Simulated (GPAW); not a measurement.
Write an ASE script for GPAW 26.7.0 that does the following.

```yaml
Task: band structure
Functional: PBEsol
Potentials_or_basis: PAW data sets generated in the run's folder for this functional
Cutoff: 600 eV
Basis: pw
k_mesh: 6 × 6 × 5
Occupations: fermi-dirac, width 0.05 eV
Spin: no spin polarisation
Maxiter: 150
Band_path: GMKGALHA,LM,KH
Band_points: 60
```

The system is InCu.

```
In Cu
1.0
     4.17664    0.00000    0.00000
    -2.08832    3.61707    0.00000
     0.00000    0.00000    4.93565
In Cu
2 2
Direct
  0.66667 0.33333 0.75000
  0.33333 0.66667 0.25000
  0.00000 0.00000 0.00000
  0.00000 0.00000 0.50000
```

The cell comes from a database or a generator and needn't be the stable form of this composition.

One way to write it, as run:

run.py

```python
from ase import Atoms
from ase.dft.bandgap import bandgap
from ase.io import write
from ase.units import GPa
from gpaw import GPAW, PW, setup_paths

setup_paths.insert(0, '.')

atoms = Atoms(['In', 'In', 'Cu', 'Cu'],
              cell=[[4.1766380098, 0.0, 0.0],
                    [-2.0883190049, 3.6170746189, 0.0],
                    [0.0, 0.0, 4.93565492]],
              scaled_positions=[[0.6666666667, 0.3333333333, 0.75],
                                [0.3333333333, 0.6666666667, 0.25],
                                [0.0, 0.0, 0.0],
                                [0.0, 0.0, 0.5]],
              pbc=True)

calc = GPAW(mode=PW(600),
            xc='PBEsol',
            kpts={'size': (6, 6, 5), 'gamma': True},
            occupations={'name': 'fermi-dirac', 'width': 0.05},
            nbands=41,
            convergence={'density': 1e-05, 'energy': 1e-05},
            maxiter=150,
            txt='gpaw.txt')
atoms.calc = calc
energy = atoms.get_potential_energy()
forces = atoms.get_forces()
stress = atoms.get_stress()
calc.write('gs.gpw')
write('result.traj', atoms)
print(f'Energy: {energy:.6f} eV')
print('Forces (eV/A):')
print(forces.round(4))
print('Stress (GPa):', (stress / GPa).round(3))
print('Fermi level:', round(calc.get_fermi_level(), 4), 'eV')
print(f'Gap: {bandgap(calc)[0]:.4f} eV, direct: {bandgap(calc, direct=True)[0]:.4f} eV')

path = atoms.cell.bandpath('GMKGALHA,LM,KH', npoints=60, eps=1e-4)
bs_calc = calc.fixed_density(kpts=path, symmetry='off', nbands=60,
                             convergence={'bands': 'CBM+6.0', 'eigenstates': 1e-6}, txt='bands.txt')
bs = bs_calc.band_structure()
bs.write('bs.json')
print(f'Gap on the path: {bandgap(bs_calc)[0]:.4f} eV')
```

Potentials or basis: PAW data sets generated in the run's folder for this functional, pw.

Run with:

```sh
$ gpaw-setup -f PBEsol Cu In
$ OMP_NUM_THREADS=1 python run.py
```

Results of the run:

| Item | Value |
| --- | --- |
| Pressure | -1.7 GPa |
| Band gap along the path | none (metal or under the smearing width) |

Caveat: with these Cu and Au data sets, volumes or pressures lay over 1.5 % or 2 GPa off other programs in two to four cells of ten; spin-orbit coupling is left out, which moves the levels of the heavy elements.

Wall time 2.9 min on 1 thread of Arm Neoverse V1 (shared host), peak memory 0.43 GiB.
